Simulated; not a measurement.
# C₁₀H₂₃P: one molecule under many settings, part 2 of 2

Gaussian basis; the settings change from run to run. Earlier steps stand in the parts before.

**8. RPBE/aug-cc-pVTZ**

This run has finite nuclei, D3(BJ) dispersion, high accuracy.

Input file in.yaml:

```yaml
crystal:
  periodic: [false, false, false]
  atoms:
    - {symbol: C, position_ang: [-1.530009, -1.201236, -2.545513]}
    - {symbol: C, position_ang: [-0.872637, -0.089503, -1.739037]}
    - {symbol: P, position_ang: [-0.631064, -0.520823, 0.050154]}
    - {symbol: C, position_ang: [-0.844952, 1.177401, 0.851312]}
    - {symbol: C, position_ang: [-2.363086, 1.378278, 0.889485]}
    - {symbol: C, position_ang: [-0.342051, 1.130359, 2.290982]}
    - {symbol: C, position_ang: [-0.213940, 2.366281, 0.132895]}
    - {symbol: C, position_ang: [1.185737, -1.032419, 0.115096]}
    - {symbol: C, position_ang: [1.341884, -2.135631, -0.933053]}
    - {symbol: C, position_ang: [2.217583, 0.052488, -0.161176]}
    - {symbol: C, position_ang: [1.449477, -1.660779, 1.483804]}
    - {symbol: H, position_ang: [-2.493233, -1.475332, -2.109453]}
    - {symbol: H, position_ang: [-0.920320, -2.105442, -2.574081]}
    - {symbol: H, position_ang: [-1.703002, -0.884780, -3.578061]}
    - {symbol: H, position_ang: [0.070884, 0.224006, -2.197360]}
    - {symbol: H, position_ang: [-1.523290, 0.787997, -1.760948]}
    - {symbol: H, position_ang: [-2.595414, 2.333919, 1.371896]}
    - {symbol: H, position_ang: [-2.802445, 1.401818, -0.111284]}
    - {symbol: H, position_ang: [-2.854319, 0.580840, 1.451206]}
    - {symbol: H, position_ang: [-0.725748, 0.256027, 2.823395]}
    - {symbol: H, position_ang: [-0.680774, 2.023679, 2.826785]}
    - {symbol: H, position_ang: [0.747900, 1.113621, 2.343404]}
    - {symbol: H, position_ang: [-0.486155, 3.290659, 0.655340]}
    - {symbol: H, position_ang: [0.873395, 2.311584, 0.110927]}
    - {symbol: H, position_ang: [-0.566879, 2.463010, -0.895462]}
    - {symbol: H, position_ang: [2.326667, -2.601511, -0.821940]}
    - {symbol: H, position_ang: [1.274402, -1.748405, -1.951483]}
    - {symbol: H, position_ang: [0.587205, -2.917378, -0.810405]}
    - {symbol: H, position_ang: [2.252937, 0.795295, 0.637041]}
    - {symbol: H, position_ang: [3.214900, -0.397336, -0.229401]}
    - {symbol: H, position_ang: [2.028765, 0.571463, -1.104026]}
    - {symbol: H, position_ang: [2.456904, -2.091099, 1.502249]}
    - {symbol: H, position_ang: [1.385692, -0.936195, 2.295590]}
    - {symbol: H, position_ang: [0.735008, -2.460855, 1.691113]}
basis:
  gaussian: {orbitals: aug-cc-pVTZ, nuclear_model: gaussian}
hamiltonian: {xc: {name: RPBE}, dispersion: d3bj}
accuracy: high
```

The run is started by

```console
$ dft run in.yaml --threads 11 --pin off --events-out ev --progress --plain --max-ram 174080MiB --backend cuda --devices 0, --max-vram 75GiB
```

Output:

```text
Functional definition: RPBE
  name "RPBE"
  cite "Hammer, Hansen & Nørskov, Phys. Rev. B 59, 7413 (1999) doi:10.1103/PhysRevB.59.7413"
  cite "Perdew, Burke & Ernzerhof, Phys. Rev. Lett. 77, 3865 (1996) doi:10.1103/PhysRevLett.77.3865"
  parameter kappa = 0.804
  parameter beta = 0.06672455060314922
  exchange = rpbe_x(kappa = kappa, mu = beta*pi^2/3)
  correlation = pbe_c(beta = beta)
15112 factors; integrals over basis functions are off by at most 2.4e-8 eV
mean field evaluation 1: about -19989.0892 eV, gradient 1.4e2 eV
mean field evaluation 2: about -19753.7727 eV, gradient 3.2e2 eV
mean field evaluation 4: about -20035.2109 eV, gradient 3.6e1 eV
mean field evaluation 8: about -20038.2919 eV, gradient 2.4e-1 eV
mean field evaluation 16: about -20038.2798 eV, gradient 7.0e-4 eV
mean field -20038.27976286 eV, -736.3931988513 hartree, gradient 2.7e-8 eV, S^2 0.000000; 0 other end points of the search recorded, 0 dependent functions left out
reference -20038.27977345 eV, -736.3931992405 hartree; 49, 49 occupied and 990, 990 virtual orbitals, 15112 factors
Total energy: -20042.75465358 eV, -736.5576480519 hartree
```

Wall time 27 s (1 × H100 with 11 threads of AMD EPYC 7R13, shared host); peak host memory 4.7 GiB.

**9. B2GP-PLYP/6-31++G****

Set apart from the defaults: the search for lower states set to light.

in.yaml, as its differences from that of step 8:

```diff
@@ -38,4 +38,5 @@
 basis:
-  gaussian: {orbitals: aug-cc-pVTZ, nuclear_model: gaussian}
-hamiltonian: {xc: {name: RPBE}, dispersion: d3bj}
-accuracy: high
+  gaussian: {orbitals: "6-31++G**"}
+hamiltonian: {xc: {name: B2GP-PLYP}}
+scf: {lower_state_search: light}
+output: {forces: true}
```

Same command.

Output, shortened:

```text
Functional definition: B2GP-PLYP
  name "B2GP-PLYP"
  cite "Karton, Tarnopolsky, Lamère, Schatz & Martin, J. Phys. Chem. A 112, 12868 (2008) doi:10.1021/jp801805p"
  cite "Becke, Phys. Rev. A 38, 3098 (1988) doi:10.1103/PhysRevA.38.3098"
  cite "Lee, Yang & Parr, Phys. Rev. B 37, 785 (1988) doi:10.1103/PhysRevB.37.785"
[...]
3195 factors; integrals over basis functions are off by at most 1.3e-3 eV
[...]
mean field -19996.40147581 eV, -734.8542001882 hartree, gradient 7.5e-6 eV, S^2 0.000000; 0 other end points of the search recorded, 0 dependent functions left out
15 core orbitals not correlated: weight in the atoms' cores, before any rotation towards them, 1.000 or more for the frozen orbitals, at most 0.000 for the correlated occupied ones
reference -19996.40172507 eV, -734.8542093485 hartree; 34, 34 occupied and 302, 302 virtual orbitals, 3195 factors
[...]
Atom 24 at    -0.566879     2.463010    -0.895462 Å, force     0.022282     0.018975     0.056681 eV/Å
Atom 25 at     2.326667    -2.601511    -0.821940 Å, force    -0.047335     0.016410    -0.015827 eV/Å
Atom 26 at     1.274402    -1.748405    -1.951483 Å, force     0.023073    -0.035367     0.049356 eV/Å
Atom 27 at     0.587205    -2.917378    -0.810405 Å, force     0.056160     0.026648    -0.012966 eV/Å
Atom 28 at     2.252937     0.795295     0.637041 Å, force     0.017869    -0.041867    -0.047943 eV/Å
Atom 29 at     3.214900    -0.397336    -0.229401 Å, force    -0.047332     0.019210     0.001542 eV/Å
Atom 30 at     2.028765     0.571463    -1.104026 Å, force     0.025700    -0.021318     0.044940 eV/Å
Atom 31 at     2.456904    -2.091099     1.502249 Å, force    -0.046752     0.020111     0.010145 eV/Å
Atom 32 at     1.385692    -0.936195     2.295590 Å, force     0.020744    -0.056506    -0.041272 eV/Å
Atom 33 at     0.735008    -2.460855     1.691113 Å, force     0.051414     0.027833    -0.003413 eV/Å
Dipole moment:     0.165215     0.184728    -0.085284 e Å
```

Run time: 6.5 s. Hardware: 1 × H100 with 11 threads of AMD EPYC 7R13, shared host; peak host memory 2.8 GiB.

Largest force 0.319 eV/Å, dipole 1.26 D.

**10. The runs in one table**

| level | charge | multiplicity | geometry | functions | energy (eV) | time |
| --- | --- | --- | --- | --- | --- | --- |
| SVWN5/6-31G | 0 | 1 | shaken | 149 | -19886.130 | 0.85 s |
| MP2/def2-SVPD | -1 | 2 | shaken | 408 | -19974.545 | 29 s |
| r2SCAN0/6-31G | 0 | 1 | relaxed | 149 | -20022.350 | 1.9 s |
| wB97M-V/x2c-TZVPPall | 0 | 1 | relaxed | 674 | -20058.577 | 7.5 s |
| RPA/aug-cc-pVDZ | 1 | 2 | relaxed | 464 | -19987.728 | 6.5 s |
| RPBE/6-31++G** | 0 | 1 | relaxed | 351 | -20061.992 | 3.2 s |
| RPBE/aug-cc-pVTZ | 0 | 1 | relaxed | 1039 | -20042.755 | 27 s |
| B2GP-PLYP/6-31++G** | 0 | 1 | relaxed | 351 | -20014.746 | 6.5 s |

**11. Outcome**

What follows sums up all 2 parts.

| quantity | value |
| --- | --- |
| runs | 8 |
| quickest | SVWN5/6-31G, 0.85 s |
| slowest | MP2/def2-SVPD, 29 s |
| spread of total energies, same state and geometry | 47.2 eV |
| dipole, same state and geometry | 1.13 to 1.26 D |

In words: Run time spans a factor of 34, from SVWN5/6-31G to MP2/def2-SVPD. The jobs differ in tasks and options as well as level. The totals spread over 47 eV; they can't be compared across methods or bases. Some of these runs are scalar-relativistic and others not, which shifts the totals of all-electron atoms past neon by eV; core potentials, where a basis has them, take the core out of the total altogether. At the PBE0-D4/def2-TZVP geometry and in the same state, runs without warnings or point charges leave forces up to 0.32 eV/Å (B2GP-PLYP/6-31++G**).
